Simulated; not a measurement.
**CH₈AlGaSi: one molecule under many settings**

How do the results and run time of CH₈AlGaSi respond when the settings are drawn wide?

Method: the settings change from run to run; program: unnamed code, Gaussian basis.

### Step 1. The relaxed structure

The structure was relaxed beforehand with PBE0-D4 in a triple-zeta def2 set.

SMILES `C[SiH2][AlH][GaH2]`, 12 atoms, charge 0, spin multiplicity 1.

Atoms are counted from 1 here; the program's logs count them from 0.

Bond lengths: C1–Si2 1.883 Å, C1–H5 1.092 Å, C1–H6 1.092 Å, C1–H7 1.092 Å, Si2–Al3 2.464 Å, Si2–H8 1.497 Å, Si2–H9 1.496 Å, Al3–Ga4 2.513 Å, Al3–H10 1.599 Å, Ga4–H11 1.581 Å, Ga4–H12 1.581 Å. Angles: Si2–C1–H5 110.9°, Si2–C1–H6 110.8°, Si2–C1–H7 110.7°, H5–C1–H6 108.3°, H5–C1–H7 108.3°, H6–C1–H7 107.8°, C1–Si2–Al3 115.9°, C1–Si2–H8 109.2°, C1–Si2–H9 109.3°, Al3–Si2–H8 108.1°, Al3–Si2–H9 108.6°, H8–Si2–H9 105.3°, Si2–Al3–Ga4 121.4°, Si2–Al3–H10 119.0°, Ga4–Al3–H10 119.6°, Al3–Ga4–H11 122.8°, Al3–Ga4–H12 122.9°, H11–Ga4–H12 114.3°.

As a file:

```tsv
atom	x (Å)	y (Å)	z (Å)
C1	-0.0916	2.5675	0.1453
Si2	-0.7412	0.8086	-0.0291
Al3	0.9491	-0.9803	0.0948
Ga4	0.3238	-3.3953	-0.2092
H5	-0.9070	3.2917	0.0843
H6	0.6275	2.7946	-0.6448
H7	0.4131	2.6997	1.1047
H8	-1.7656	0.5540	1.0320
H9	-1.4760	0.6802	-1.3262
H10	2.4732	-0.5896	0.3791
H11	0.3164	-4.1069	-1.6215
H12	-0.1217	-4.3242	0.9905
```

### Step 2. PBE-QIDH/def2-mTZVP

Options: multiplicity 3, atoms shaken by 0.08 Å.

File in.yaml:

```yaml
crystal:
  periodic: [false, false, false]
  atoms:
    - {symbol: C, position_ang: [-0.114773, 2.637396, 0.104401]}
    - {symbol: Si, position_ang: [-0.788555, 0.822984, -0.033954]}
    - {symbol: Al, position_ang: [1.095572, -1.078895, 0.120797]}
    - {symbol: Ga, position_ang: [0.496220, -3.327175, -0.013395]}
    - {symbol: H, position_ang: [-1.098845, 3.336838, 0.076962]}
    - {symbol: H, position_ang: [0.610321, 2.909247, -0.666622]}
    - {symbol: H, position_ang: [0.255894, 2.772872, 1.048183]}
    - {symbol: H, position_ang: [-1.751689, 0.582307, 1.031766]}
    - {symbol: H, position_ang: [-1.397985, 0.624472, -1.441044]}
    - {symbol: H, position_ang: [2.550050, -0.592806, 0.344486]}
    - {symbol: H, position_ang: [0.341044, -4.164945, -1.528719]}
    - {symbol: H, position_ang: [-0.111816, -4.276429, 0.993498]}
basis:
  gaussian: {orbitals: def2-mTZVP}
magnetization: {spin_polarized: true, initial_magnetization: 2}
hamiltonian: {xc: {name: PBE-QIDH}}
```

Command:

```
$ dft run in.yaml --threads 4 --pin off --events-out ev --progress --plain --max-ram 10444MiB
```

The program printed:

```text
Functional definition: PBE-QIDH
  name "PBE-QIDH"
  cite "Brémond, Sancho-García, Pérez-Jiménez & Adamo, J. Chem. Phys. 141, 031101 (2014) doi:10.1063/1.4890314"
  cite "Perdew, Burke & Ernzerhof, Phys. Rev. Lett. 77, 3865 (1996) doi:10.1103/PhysRevLett.77.3865"
  parameter a = 3^(-1/3)
  parameter c = 1/3
  exchange = (1 - a)*pbe_x + a*exact_x
  correlation = (1 - c)*pbe_c + c*(mp2_os + mp2_ss)
1171 factors; integrals over basis functions are off by at most 1.1e-3 eV
mean field evaluation 1: about -67977.0289 eV, gradient 2.3e1 eV
mean field evaluation 2: about -67977.1049 eV, gradient 2.3e1 eV
mean field evaluation 4: about -67980.2598 eV, gradient 2.1e0 eV
mean field evaluation 8: about -67980.3421 eV, gradient 2.8e-1 eV
mean field evaluation 16: about -67980.3572 eV, gradient 7.9e-2 eV
mean field evaluation 32: about -67980.5472 eV, gradient 3.8e-6 eV
mean field -67980.54718683 eV, -2498.2390302460 hartree, gradient 3.8e-6 eV, S^2 2.024564; 4 other end points of the search recorded, 0 dependent functions left out
20 core orbitals not correlated: weight in the atoms' cores, before any rotation towards them, 1.000 or more for the frozen orbitals, at most 0.000 for the correlated occupied ones
reference -67980.54720560 eV, -2498.2390309359 hartree; 17, 15 occupied and 86, 88 virtual orbitals, 1171 factors
second order -13.99512396 eV of doubles, -0.00000000 eV of singles
Total energy: -67985.21224692 eV, -2498.4104680423 hartree
```

It took 7.5 s on 4 threads of AMD EPYC 7B13, shared host; peak memory 0.44 GiB.

⟨S²⟩ 2.025.

### Step 3. B2GP-PLYP/def2-SVPD

Options: multiplicity 3, atoms shaken by 0.03 Å.

File in.yaml:

```yaml
crystal:
  periodic: [false, false, false]
  atoms:
    - {symbol: C, position_ang: [-0.105831, 2.540496, 0.160493]}
    - {symbol: Si, position_ang: [-0.693441, 0.813076, -0.018588]}
    - {symbol: Al, position_ang: [1.015342, -0.996218, 0.086314]}
    - {symbol: Ga, position_ang: [0.357924, -3.363959, -0.206519]}
    - {symbol: H, position_ang: [-0.917007, 3.308681, 0.104433]}
    - {symbol: H, position_ang: [0.657237, 2.754020, -0.655370]}
    - {symbol: H, position_ang: [0.410251, 2.672978, 1.094250]}
    - {symbol: H, position_ang: [-1.748358, 0.523792, 1.033240]}
    - {symbol: H, position_ang: [-1.527187, 0.680591, -1.360300]}
    - {symbol: H, position_ang: [2.436336, -0.588025, 0.365378]}
    - {symbol: H, position_ang: [0.298968, -4.093786, -1.592157]}
    - {symbol: H, position_ang: [-0.138472, -4.308079, 0.978638]}
basis:
  gaussian: {orbitals: def2-SVPD}
magnetization: {spin_polarized: true, initial_magnetization: 2}
hamiltonian: {xc: {name: B2GP-PLYP}}
output: {forces: true}
```

Same command.

The program printed, cut to the lines that bear on the results:

```text
Functional definition: B2GP-PLYP
  name "B2GP-PLYP"
  cite "Karton, Tarnopolsky, Lamère, Schatz & Martin, J. Phys. Chem. A 112, 12868 (2008) doi:10.1021/jp801805p"
  cite "Becke, Phys. Rev. A 38, 3098 (1988) doi:10.1103/PhysRevA.38.3098"
  cite "Lee, Yang & Parr, Phys. Rev. B 37, 785 (1988) doi:10.1103/PhysRevB.37.785"
[...]
1642 factors; integrals over basis functions are off by at most 1.5e-3 eV
[...]
mean field -67973.16113811 eV, -2497.9675979622 hartree, gradient 2.2e-6 eV, S^2 2.023685; 4 other end points of the search recorded, 0 dependent functions left out
20 core orbitals not correlated: weight in the atoms' cores, before any rotation towards them, 1.000 or more for the frozen orbitals, at most 0.000 for the correlated occupied ones
reference -67973.16131139 eV, -2497.9676043301 hartree; 17, 15 occupied and 133, 135 virtual orbitals, 1642 factors
[...]
Atom 2 at     1.015342    -0.996218     0.086314 Å, force    -0.204768     0.681238    -0.045990 eV/Å
Atom 3 at     0.357924    -3.363959    -0.206519 Å, force    -0.897050    -1.031882     0.071212 eV/Å
Atom 4 at    -0.917007     3.308681     0.104433 Å, force     0.328247    -0.684053    -0.082221 eV/Å
Atom 5 at     0.657237     2.754020    -0.655370 Å, force    -0.850430    -0.027383     0.800258 eV/Å
Atom 6 at     0.410251     2.672978     1.094250 Å, force     0.370367     0.171078     0.744811 eV/Å
Atom 7 at    -1.748358     0.523792     1.033240 Å, force     0.388757     0.052193    -0.173796 eV/Å
Atom 8 at    -1.527187     0.680591    -1.360300 Å, force     0.853154     0.079642     1.019463 eV/Å
Atom 9 at     2.436336    -0.588025     0.365378 Å, force     1.256738     0.198775     0.240815 eV/Å
Atom 10 at     0.298968    -4.093786    -1.592157 Å, force     0.191994     0.179957    -0.240430 eV/Å
Atom 11 at    -0.138472    -4.308079     0.978638 Å, force     0.211583     0.343587     0.051524 eV/Å
Dipole moment:    -0.121463     0.062055    -0.008653 e Å
```

Run time: 30 s. Hardware: 4 threads of AMD EPYC 7B13, shared host; peak memory 1 GiB.

Largest force 3.197 eV/Å, dipole 0.66 D, ⟨S²⟩ 2.024.

### Step 4. wB97X/def2-mTZVPP

Set apart from the defaults: atoms shaken by 0.15 Å.

File in.yaml:

```yaml
crystal:
  periodic: [false, false, false]
  atoms:
    - {symbol: C, position_ang: [-0.058970, 2.724610, -0.225055]}
    - {symbol: Si, position_ang: [-0.892794, 0.788570, -0.056495]}
    - {symbol: Al, position_ang: [1.053934, -0.943620, 0.209253]}
    - {symbol: Ga, position_ang: [0.279884, -3.359549, -0.051156]}
    - {symbol: H, position_ang: [-0.932152, 3.180167, 0.037122]}
    - {symbol: H, position_ang: [0.292443, 2.934755, -0.589579]}
    - {symbol: H, position_ang: [0.402903, 2.871765, 1.203719]}
    - {symbol: H, position_ang: [-1.852223, 0.612329, 1.070398]}
    - {symbol: H, position_ang: [-1.265790, 0.704601, -1.302240]}
    - {symbol: H, position_ang: [2.485394, -0.532608, 0.384867]}
    - {symbol: H, position_ang: [0.149077, -3.929577, -1.494011]}
    - {symbol: H, position_ang: [-0.162744, -4.152913, 0.824826]}
basis:
  gaussian: {orbitals: def2-mTZVPP}
hamiltonian: {xc: {name: wB97X}}
output: {forces: true}
```

Same command.

The program printed, cut to the lines that bear on the results:

```text
Functional definition: wB97X
  name "wB97X"
  cite "Chai & Head-Gordon, J. Chem. Phys. 128, 084106 (2008) doi:10.1063/1.2834918"
  cite "Becke, J. Chem. Phys. 107, 8554 (1997) doi:10.1063/1.475007"
[...]
  # The coefficients of nought are those of the uniform gas.
[...]
      + exact_x_lr(omega)
[...]
      + integral(e_c_pw_opposite_spin*poly(b97_u_opposite, 1, cos1, cos2, cos3, cos4))
1334 factors; integrals over basis functions are off by at most 1.6e-3 eV
379 factors; integrals over basis functions are off by at most 5.9e-6 eV
[...]
mean field -67998.17441260 eV, -2498.8868188452 hartree, gradient 1.5e-5 eV, S^2 0.000000; 0 other end points of the search recorded, 0 dependent functions left out
[...]
reference -67998.17436264 eV, -2498.8868170089 hartree; 36, 36 occupied and 108, 108 virtual orbitals, 1334 factors
Total energy: -67998.17436264 eV, -2498.8868170089 hartree
[...]
Atom 2 at     1.053934    -0.943620     0.209253 Å, force    -2.236972    -0.257821    -0.304374 eV/Å
Atom 3 at     0.279884    -3.359549    -0.051156 Å, force     3.029728     5.660427    -5.702743 eV/Å
Atom 4 at    -0.932152     3.180167     0.037122 Å, force    -1.993808     2.002666    -0.419856 eV/Å
Atom 5 at     0.292443     2.934755    -0.589579 Å, force    78.608990    46.441881   -81.592425 eV/Å
Atom 6 at     0.402903     2.871765     1.203719 Å, force    -0.717767    -0.416594    -4.604267 eV/Å
Atom 7 at    -1.852223     0.612329     1.070398 Å, force    -0.167264     0.465238    -0.360059 eV/Å
Atom 8 at    -1.265790     0.704601    -1.302240 Å, force    -2.316280    -0.810366    -4.482755 eV/Å
Atom 9 at     2.485394    -0.532608     0.384867 Å, force     1.271615     0.467570     0.180076 eV/Å
Atom 10 at     0.149077    -3.929577    -1.494011 Å, force     0.060073    -0.031638    -0.404054 eV/Å
Atom 11 at    -0.162744    -4.152913     0.824826 Å, force    -2.965940    -5.376569     6.160903 eV/Å
Dipole moment:    -0.093983    -0.025643     0.162373 e Å
```

Run time: 4.6 s. Hardware: 4 threads of AMD EPYC 7B13, shared host; peak memory 0.46 GiB.

Largest force 127.378 eV/Å, dipole 0.91 D.

### Step 5. wB97M-V/cc-pVDZ

File in.yaml:

```yaml
crystal:
  periodic: [false, false, false]
  atoms:
    - {symbol: C, position_ang: [-0.091583, 2.567502, 0.145272]}
    - {symbol: Si, position_ang: [-0.741201, 0.808567, -0.029082]}
    - {symbol: Al, position_ang: [0.949084, -0.980291, 0.094759]}
    - {symbol: Ga, position_ang: [0.323787, -3.395292, -0.209191]}
    - {symbol: H, position_ang: [-0.907015, 3.291728, 0.084333]}
    - {symbol: H, position_ang: [0.627486, 2.794555, -0.644780]}
    - {symbol: H, position_ang: [0.413116, 2.699696, 1.104720]}
    - {symbol: H, position_ang: [-1.765615, 0.554025, 1.032019]}
    - {symbol: H, position_ang: [-1.475981, 0.680239, -1.326208]}
    - {symbol: H, position_ang: [2.473190, -0.589646, 0.379130]}
    - {symbol: H, position_ang: [0.316411, -4.106863, -1.621452]}
    - {symbol: H, position_ang: [-0.121677, -4.324209, 0.990478]}
basis:
  gaussian: {orbitals: cc-pVDZ}
hamiltonian: {xc: {name: wB97M-V}}
output: {forces: true}
```

Same command.

The program printed, cut to the lines that bear on the results:

```text
Functional definition: wB97M-V
  name "wB97M-V"
  cite "Mardirossian & Head-Gordon, J. Chem. Phys. 144, 214110 (2016) doi:10.1063/1.4952647"
  cite "Becke, J. Chem. Phys. 107, 8554 (1997) doi:10.1063/1.475007"
  cite "Vydrov & Van Voorhis, J. Chem. Phys. 133, 244103 (2010) doi:10.1063/1.3521275"
  # Of w^i u^j: cxij and so on, Table III.
[...]
  gx(w, u) = 1 - cx + cx01*u + cx10*w
  gss(w, u) = css00 + css04*u^4 + css10*w + css20*w^2 + css43*w^4*u^3
  gos(w, u) = cos00 + cos10*w + (cos20 + cos21*u)*w^2 + (cos60 + cos61*u)*w^6
[...]
      + integral(e_c_pw_mod_opposite_spin*gos(b97_w_opposite, b97_u_opposite)) + vv10(b, c)
1162 factors; integrals over basis functions are off by at most 9.1e-4 eV
409 factors; integrals over basis functions are off by at most 7.7e-6 eV
[...]
Atom 2 at     0.949084    -0.980291     0.094759 Å, force    -0.030154    -0.055107    -0.010591 eV/Å
Atom 3 at     0.323787    -3.395292    -0.209191 Å, force    -0.004099     0.034020     0.002118 eV/Å
Atom 4 at    -0.907015     3.291728     0.084333 Å, force    -0.198079     0.180030    -0.014324 eV/Å
Atom 5 at     0.627486     2.794555    -0.644780 Å, force     0.181393     0.058875    -0.200143 eV/Å
Atom 6 at     0.413116     2.699696     1.104720 Å, force     0.127290     0.035134     0.243606 eV/Å
Atom 7 at    -1.765615     0.554025     1.032019 Å, force    -0.059345    -0.012163     0.069820 eV/Å
Atom 8 at    -1.475981     0.680239    -1.326208 Å, force    -0.040839    -0.004920    -0.083737 eV/Å
Atom 9 at     2.473190    -0.589646     0.379130 Å, force    -0.011679    -0.003001    -0.002212 eV/Å
Atom 10 at     0.316411    -4.106863    -1.621452 Å, force     0.003799     0.026356     0.058506 eV/Å
Atom 11 at    -0.121677    -4.324209     0.990478 Å, force     0.021670     0.035022    -0.048756 eV/Å
Dipole moment:     0.099700     0.219162     0.026327 e Å
```

Run time: 6.5 s. Hardware: 4 threads of AMD EPYC 7B13, shared host; peak memory 0.44 GiB.

Largest force 0.277 eV/Å, dipole 1.16 D.

### Step 6. SVWN5/ANO-RCC-VTZP

Options: charge +1, multiplicity 2, atoms shaken by 0.08 Å, density fitting with def2-universal-jkfit.

File in.yaml:

```yaml
crystal:
  periodic: [false, false, false]
  atoms:
    - {symbol: C, position_ang: [0.032372, 2.623603, 0.170301]}
    - {symbol: Si, position_ang: [-0.727648, 0.677749, -0.231217]}
    - {symbol: Al, position_ang: [0.934877, -1.081264, 0.197928]}
    - {symbol: Ga, position_ang: [0.421138, -3.328911, -0.179472]}
    - {symbol: H, position_ang: [-0.901775, 3.257891, 0.107408]}
    - {symbol: H, position_ang: [0.534004, 2.772226, -0.757559]}
    - {symbol: H, position_ang: [0.480960, 2.771794, 1.267981]}
    - {symbol: H, position_ang: [-1.688813, 0.692084, 1.061008]}
    - {symbol: H, position_ang: [-1.474519, 0.568274, -1.241909]}
    - {symbol: H, position_ang: [2.478730, -0.477340, 0.409842]}
    - {symbol: H, position_ang: [0.212150, -4.098390, -1.572382]}
    - {symbol: H, position_ang: [-0.153290, -4.353103, 0.793688]}
basis:
  gaussian: {orbitals: ANO-RCC-VTZP, fitting: {mean_field: def2-universal-jkfit}}
total_charge: 1
magnetization: {spin_polarized: true, initial_magnetization: 1}
hamiltonian: {xc: {name: SVWN5}}
```

The command is unchanged.

The program printed:

```text
Functional definition: SVWN5
  name "SVWN5"
  cite "Dirac, Proc. Camb. Phil. Soc. 26, 376 (1930) doi:10.1017/S0305004100016108"
  cite "Slater, Phys. Rev. 81, 385 (1951) doi:10.1103/PhysRev.81.385"
  cite "Vosko, Wilk & Nusair, Can. J. Phys. 58, 1200 (1980) doi:10.1139/p80-159"
  exchange = slater_x
  correlation = vwn5_c
741 factors; integrals over basis functions are off by at most 9.9e-1 eV
mean field evaluation 1: about -68380.4458 eV, gradient 6.2e1 eV
mean field evaluation 2: about -68115.0086 eV, gradient 1.3e2 eV
mean field evaluation 4: about -68389.8894 eV, gradient 3.1e1 eV
mean field evaluation 8: about -68399.2884 eV, gradient 4.2e0 eV
mean field evaluation 16: about -68399.4360 eV, gradient 8.1e-3 eV
mean field evaluation 32: about -68399.3192 eV, gradient 1.0e0 eV
mean field -68399.43596347 eV, -2513.6329088546 hartree, gradient 2.6e-5 eV, S^2 0.751855; 7 other end points of the search recorded, 0 dependent functions left out
reference -68399.43604123 eV, -2513.6329117122 hartree; 36, 35 occupied and 217, 218 virtual orbitals, 741 factors
Total energy: -68399.43604123 eV, -2513.6329117122 hartree
Relativity: scalar
```

Wall time 8.5 s (4 threads of AMD EPYC 7B13, shared host); peak memory 0.67 GiB.

⟨S²⟩ 0.752.

### Step 7. HSE06/6-31G*

Options: atoms shaken by 0.03 Å, density fitting with cc-pVTZ-jkfit, finite nuclei, a point charge of 2.00 e beside it, D3(BJ) dispersion.

File in.yaml:

```yaml
crystal:
  periodic: [false, false, false]
  atoms:
    - {symbol: C, position_ang: [-0.076698, 2.547710, 0.130899]}
    - {symbol: Si, position_ang: [-0.770044, 0.821025, -0.060094]}
    - {symbol: Al, position_ang: [0.976623, -0.987039, 0.069116]}
    - {symbol: Ga, position_ang: [0.311727, -3.417439, -0.233074]}
    - {symbol: H, position_ang: [-0.907036, 3.268284, 0.124582]}
    - {symbol: H, position_ang: [0.612188, 2.814991, -0.569079]}
    - {symbol: H, position_ang: [0.408195, 2.686493, 1.081951]}
    - {symbol: H, position_ang: [-1.749704, 0.555775, 1.030649]}
    - {symbol: H, position_ang: [-1.506641, 0.635249, -1.309777]}
    - {symbol: H, position_ang: [2.478176, -0.511312, 0.380520]}
    - {symbol: H, position_ang: [0.353795, -4.105008, -1.592253]}
    - {symbol: H, position_ang: [-0.111298, -4.333377, 0.979720]}
basis:
  gaussian: {orbitals: "6-31G*", fitting: {mean_field: cc-pVTZ-jkfit}, nuclear_model: gaussian, point_charges: [{charge: 2.00, position_ang: [6.241, 0.931, -0.890]}]}
hamiltonian: {xc: {name: HSE06}, dispersion: d3bj}
output: {forces: true}
```

The command is unchanged.

The program printed:

```text
Functional definition: HSE06
  name "HSE06"
  cite "Heyd, Scuseria & Ernzerhof, J. Chem. Phys. 118, 8207 (2003) doi:10.1063/1.1564060"
  cite "Krukau, Vydrov, Izmaylov & Scuseria, J. Chem. Phys. 125, 224106 (2006) doi:10.1063/1.2404663"
  cite "Heyd & Scuseria, J. Chem. Phys. 120, 7274 (2004) doi:10.1063/1.1668634"
  cite "Ernzerhof & Perdew, J. Chem. Phys. 109, 3313 (1998) doi:10.1063/1.476928"
  cite "Perdew, Burke & Ernzerhof, Phys. Rev. Lett. 77, 3865 (1996) doi:10.1103/PhysRevLett.77.3865"
  parent pbe
  parameter a = 0.25
  parameter omega = 0.11/bohr
  # The whole range is PBE's own exchange, as in plane waves. The composition of these papers is wPBEh.
  exchange = pbe_x - a*pbe_x_sr(omega) + a*exact_x_sr(omega)
  correlation = pbe_c
768 factors; integrals over basis functions are off by at most 1.2e-1 eV
768 factors; integrals over basis functions are off by at most 1.9e-7 eV
mean field evaluation 1: about -67991.0220 eV, gradient 4.5e1 eV
mean field evaluation 2: about -67988.0429 eV, gradient 5.4e1 eV
mean field evaluation 4: about -67995.6578 eV, gradient 1.7e0 eV
mean field evaluation 8: about -67995.6623 eV, gradient 1.6e-2 eV
mean field -67995.66232755 eV, -2498.7945014221 hartree, gradient 2.2e-5 eV, S^2 0.000000; 0 other end points of the search recorded, 0 dependent functions left out
the calculation of the forces begins
reference -67995.66238713 eV, -2498.7945036118 hartree; 36, 36 occupied and 68, 68 virtual orbitals, 768 factors
Total energy: -67995.85156469 eV, -2498.8014557589 hartree
Atom 0 at    -0.076698     2.547710     0.130899 Å, force    -2.340549    -0.204315     1.875673 eV/Å
Atom 1 at    -0.770044     0.821025    -0.060094 Å, force     0.591460    -0.614076     0.544199 eV/Å
Atom 2 at     0.976623    -0.987039     0.069116 Å, force    -1.043315    -0.019693     0.001486 eV/Å
Atom 3 at     0.311727    -3.417439    -0.233074 Å, force     0.205637     0.171022     0.765302 eV/Å
Atom 4 at    -0.907036     3.268284     0.124582 Å, force     0.128710    -0.003343    -0.174244 eV/Å
Atom 5 at     0.612188     2.814991    -0.569079 Å, force     1.980858     0.812175    -2.512208 eV/Å
Atom 6 at     0.408195     2.686493     1.081951 Å, force     0.196418    -0.145799     0.767393 eV/Å
Atom 7 at    -1.749704     0.555775     1.030649 Å, force     0.014017    -0.023547     0.066358 eV/Å
Atom 8 at    -1.506641     0.635249    -1.309777 Å, force    -0.230640     0.029128    -0.552932 eV/Å
Atom 9 at     2.478176    -0.511312     0.380520 Å, force     0.757034     0.204413    -0.119388 eV/Å
Atom 10 at     0.353795    -4.105008    -1.592253 Å, force    -0.000703    -0.268037    -0.791290 eV/Å
Atom 11 at    -0.111298    -4.333377     0.979720 Å, force    -0.038242     0.149301     0.024676 eV/Å
Dipole moment:    -0.531218    -0.005068     0.013931 e Å
```

Wall time 1.5 s (4 threads of AMD EPYC 7B13, shared host); peak memory 0.32 GiB.

Largest force 3.301 eV/Å, dipole 2.55 D.

(Continued in part 2 of 2.)
